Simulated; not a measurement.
# RbNaSb5: what a guessed cell relaxes into

Aim: relax a trial structure of RbNaSb5 and see where it ends.

Program: an electronic-structure code. Level of theory: DFT PBE, scalar-relativistic, plane waves, PAW. These are calculated values, not measurements.

**1. Starting point**

Symmetry: P4/mmm, No. 123, tetragonal system. The conventional cell has a = 4.918 Å, b = 4.918 Å, c = 7.864 Å, α = 90.00°, β = 90.00°, γ = 90.00°. Rb (site symmetry 4/mmm) is surrounded by 8 Sb at 2.93 Å. Na (site symmetry 4/mmm) is surrounded by 12 Sb at 3.40 to 3.48 Å. Around Sb (site symmetry 2mm) lie 2 Rb at 2.93 Å and 1 Sb at 3.18 Å. Sb (site symmetry 4/mmm) has 8 Sb at 3.40 Å and 4 Na at 3.48 Å as nearest neighbours.

Structure file:

```cif
data_structure
_symmetry_space_group_name_H-M 'P 1'
_symmetry_Int_Tables_number 1
_cell_length_a 4.9179
_cell_length_b 4.9179
_cell_length_c 7.8638
_cell_angle_alpha 90.000
_cell_angle_beta 90.000
_cell_angle_gamma 90.000
_cell_volume 190.19
loop_
_atom_site_label
_atom_site_type_symbol
_atom_site_fract_x
_atom_site_fract_y
_atom_site_fract_z
_atom_site_occupancy
Rb1 Rb 0.00000 0.00000 0.50000 1
Na1 Na 0.00000 0.00000 0.00000 1
Sb1 Sb 0.00000 0.50000 0.29802 1
Sb2 Sb 0.00000 0.50000 0.70198 1
Sb3 Sb 0.50000 0.00000 0.29802 1
Sb4 Sb 0.50000 0.00000 0.70198 1
Sb5 Sb 0.50000 0.50000 0.00000 1
```

Recipe of the guess: species swapped into a database cell of TiGa5Co (P4/mmm, No. 123), with Na on the Ti sites, Sb on the Ga sites and Rb on the Co sites. Lengths come from tabulated atomic sizes and are only a guess.

**2. Probe: one point on a coarse mesh**

Contents of input.yaml:

```yaml
crystal:
  lattice:
    - [4.91785541, 0.0, 0.0]
    - [0.0, 4.91785541, 0.0]
    - [0.0, 0.0, 7.86382037]
  atoms:
    - { symbol: Rb, position: [0.0, 0.0, 0.5] }
    - { symbol: Na, position: [0.0, 0.0, 0.0] }
    - { symbol: Sb, position: [0.0, 0.5, 0.29802376] }
    - { symbol: Sb, position: [0.0, 0.5, 0.70197624] }
    - { symbol: Sb, position: [0.5, 0.0, 0.29802376] }
    - { symbol: Sb, position: [0.5, 0.0, 0.70197624] }
    - { symbol: Sb, position: [0.5, 0.5, 0.0] }
basis:
  ecutwfc: 420
kpoints:
  mp_grid: { grid: [4, 4, 2] }
hamiltonian:
  xc: pbe
scf:
  occupations: { method: gaussian, width: 0.1 }
  lower_state_search: "off"
output:
  forces: true
  stress: true
  eigenvalues: true
```

On the command line:

```bash
dft run input.yaml --threads 1 --pin off --max-ram 2048MiB --backend cpu --events-out ev --progress --plain --runs-dir out
```

The program printed, cut to the lines that bear on the results:

```text
Warning: RAYON_NUM_THREADS=1 ignored (pool sized by the plan → 1); use --threads N
[...]
Pseudopotentials: kind: paw
Pseudopotential: Rb, paw, valence charge 9, recommended cutoff 420 eV (normal), Rb.paw
Pseudopotential: Na, paw, valence charge 9, recommended cutoff 420 eV (normal), Na.paw
Pseudopotential: Sb, paw, valence charge 15, recommended cutoff 420 eV (normal), Sb.paw
Functional definition: PBE
[...]
Crystal: 7 atoms, lattice volume = 190.189 Å³
Basis set: ecut = 420 eV, 3735 PW (Γ), exchange–correlation on 72×72×108 points (8 copies of the dense FFT grid, shifted against one another)
Bands: 56, of which v1, the nominal top of the filled ones, is band 47 counted from 1 (46 counted from 0)
[...]
Free energy (F): -37172.159362 eV
[...]
E sigma→0 (E₀):  -37172.144769 eV
Entropy (-TS):   -0.029185 eV (-4.169 meV/atom)
Fermi energy:    9.881126 eV
[...]
--- Forces (eV/Å), atoms counted from 1 ---
  atom   1  Rb    -0.00000000     0.00000000     0.00000000
  atom   2  Na     0.00000000     0.00000000     0.00000000
  atom   3  Sb     0.00000000     0.00000000    -2.17044963
  atom   4  Sb     0.00000000     0.00000000     2.17044963
  atom   5  Sb     0.00000000     0.00000000    -2.17044963
  atom   6  Sb     0.00000000     0.00000000     2.17044963
  atom   7  Sb     0.00000000     0.00000000     0.00000000
[...]
--- Stress (GPa, compression-positive) ---
        8.916391       0.000000       0.000000
        0.000000       8.916391       0.000000
        0.000000       0.000000       9.919420
  P = ⅓ Tr σ = 9.2507 GPa (92.507 kbar)
--- Band table (eV; the first three rows and the last of 12) ---
[...]
```

It took 13 s on 1 thread of Intel Xeon Platinum 8375C at 2.90GHz (Ice Lake), shared host; peak memory 0.49 GiB.

Read-out: pressure 9.3 GPa, largest force 2.17 eV/Å, gap on this mesh none (metal). A cheap, loose relaxation comes first.

[end of part 1 of 3]
